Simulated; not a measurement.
# LaB2Rh3: electron–phonon coupling

Aim: for LaB2Rh3, find the equilibrium cell, relax to small forces and stress and compute electron–phonon coupling and what follows from it.

Method: DFT PBE, scalar-relativistic, plane waves, PAW.

**The experiment to reproduce.**

LaRh₃B₂: deposited structure and superconductivity

Q: What are the lattice constants?
A: Powder X-ray refinement of two arc-melted polycrystals of the hexagonal kagome phase (P6/mmm) gave a = 5.484 Å and c = 3.139 Å for sample S1, and a = 5.486 Å and c = 3.136 Å for S2 [1]. An earlier sample, quoted in the same paper, had a = 5.483 Å and c = 3.142 Å [1]. Thermal expansion and zero-point motion make a deposited cell slightly larger than the static one.

Q: At what temperature does it superconduct?
A: This depends on the sample. The resistive onset lies at 2.05 K in S1 and 2.6 K in S2, although both were made from the same nominal proportions [1]. An equal-entropy construction on heat-capacity data puts the bulk transition at about 2.5 K [1]. The earlier sample had a transition at 2.2 K [1]. Among these three cells, the transition temperature does not follow c monotonically.

Q: What does the heat capacity say about the electrons?
A: Extrapolating the normal-state data from above the transition to zero temperature gives an estimated Sommerfeld coefficient of 11.8 mJ mol⁻¹ K⁻² [1]. This includes many-body enhancement, so the bare band value is lower; electron-phonon coupling of the strength given below would alone account for a factor of roughly 1.4 to 1.5.

Q: How stiff is the lattice, and how strong is the coupling?
A: The Debye temperature from heat capacity is 518 K [1]. Putting it and the 2.5 K transition into the McMillan formula gives an electron-phonon constant of 0.43 for an assumed μ* of 0.10, or 0.52 for 0.15, which the source calls moderate coupling [1]. The constant is thus derived, and depends on the choice of μ*.

Sources

[1] "Role of electronic correlations in the Kagome lattice superconductor LaRh$_3$B$_2$" (2022, arXiv:2212.02899)

Compared below:

From “Role of electronic correlations in the Kagome lattice superconductor LaRh3B2”, 2022, arxiv:2212.02899, for a bulk crystal of LaB2Rh3: superconducting tc 2.05 K.

How close the calculation comes is told below.

### Step 1. The structure to begin with

Symmetry: P6/mmm, No. 191, hexagonal system. The conventional cell has a = 5.483 Å, b = 5.483 Å, c = 3.141 Å, α = 90.00°, β = 90.00°, γ = 120.00°. Around La (site symmetry 6/mmm) lie 2 La at 3.14 Å and 12 Rh at 3.16 Å and 6 B at 3.17 Å. B (site symmetry -6m2) has 6 Rh at 2.23 Å and 3 La at 3.17 Å as nearest neighbours. Rh (site symmetry mmm) has 4 B at 2.23 Å as nearest neighbours.

Coordinates:

```cif
data_structure
_symmetry_space_group_name_H-M 'P 1'
_symmetry_Int_Tables_number 1
_cell_length_a 5.4830
_cell_length_b 5.4830
_cell_length_c 3.1410
_cell_angle_alpha 90.000
_cell_angle_beta 90.000
_cell_angle_gamma 120.000
_cell_volume 81.78
loop_
_atom_site_label
_atom_site_type_symbol
_atom_site_fract_x
_atom_site_fract_y
_atom_site_fract_z
_atom_site_occupancy
La1 La 0.00000 0.00000 0.00000 1
B1 B 0.33333 0.66667 0.00000 1
B2 B 0.66667 0.33333 0.00000 1
Rh1 Rh 0.50000 0.00000 0.50000 1
Rh2 Rh 0.50000 0.50000 0.50000 1
Rh3 Rh 0.00000 0.50000 0.50000 1
```

Source of the structure: the Crystallography Open Database.

### Step 2. A first look at the start

Input file input.yaml:

```yaml
crystal:
  lattice:
    - [5.483, 0.0, 0.0]
    - [-2.7415, 4.748417289, 0.0]
    - [0.0, 0.0, 3.141]
  atoms:
    - { symbol: La, position: [0.0, 0.0, 0.0] }
    - { symbol: B, position: [0.3333333333, 0.6666666667, 0.0] }
    - { symbol: B, position: [0.6666666667, 0.3333333333, 0.0] }
    - { symbol: Rh, position: [0.5, 0.0, 0.5] }
    - { symbol: Rh, position: [0.5, 0.5, 0.5] }
    - { symbol: Rh, position: [0.0, 0.5, 0.5] }
basis:
  ecutwfc: 420
kpoints:
  mp_grid: { grid: [6, 6, 6] }
hamiltonian:
  xc: pbe
scf:
  occupations: { method: gaussian, width: 0.1 }
output:
  forces: true
  stress: true
  eigenvalues: true
```

Started as:

```console
$ dft run input.yaml --threads 8 --pin off --max-ram 22528MiB --backend cpu --events-out ev --progress --plain --runs-dir out
```

Standard output, cut to the lines that bear on the results:

```text
[...]
SCF converged after 6 iterations
Free energy (F): -25774.609178 eV
[...]
E sigma→0 (E₀):  -25774.603492 eV
Entropy (-TS):   -0.011373 eV (-1.895 meV/atom)
Fermi energy:    18.134112 eV
[...]
--- Forces (eV/Å), atoms counted from 1 ---
  atom   1  La     0.00000000     0.00000000     0.00000000
  atom   2  B      0.00000000    -0.00000000     0.00000000
  atom   3  B      0.00000000     0.00000000    -0.00000000
  atom   4  Rh     0.00000000     0.00000000     0.00000000
  atom   5  Rh     0.00000000     0.00000000     0.00000000
  atom   6  Rh     0.00000000    -0.00000000     0.00000000
[...]
--- Stress (GPa, compression-positive) ---
        2.159399       0.000000       0.000000
       -0.000000       2.159399      -0.000000
        0.000000      -0.000000       3.358252
  P = ⅓ Tr σ = 2.5590 GPa (25.590 kbar)
--- Band table (eV; the first three rows and the last of 28) ---
[...]
```

It took 0.89 s on 8 threads of Arm Neoverse V1, shared host; peak memory 0.53 GiB.

The probe gives pressure 2.6 GPa, largest force 0.00 eV/Å, gap on this mesh none (metal). By this gap the next run takes a mesh of 9×9×12.

[end of part 1 of 4]
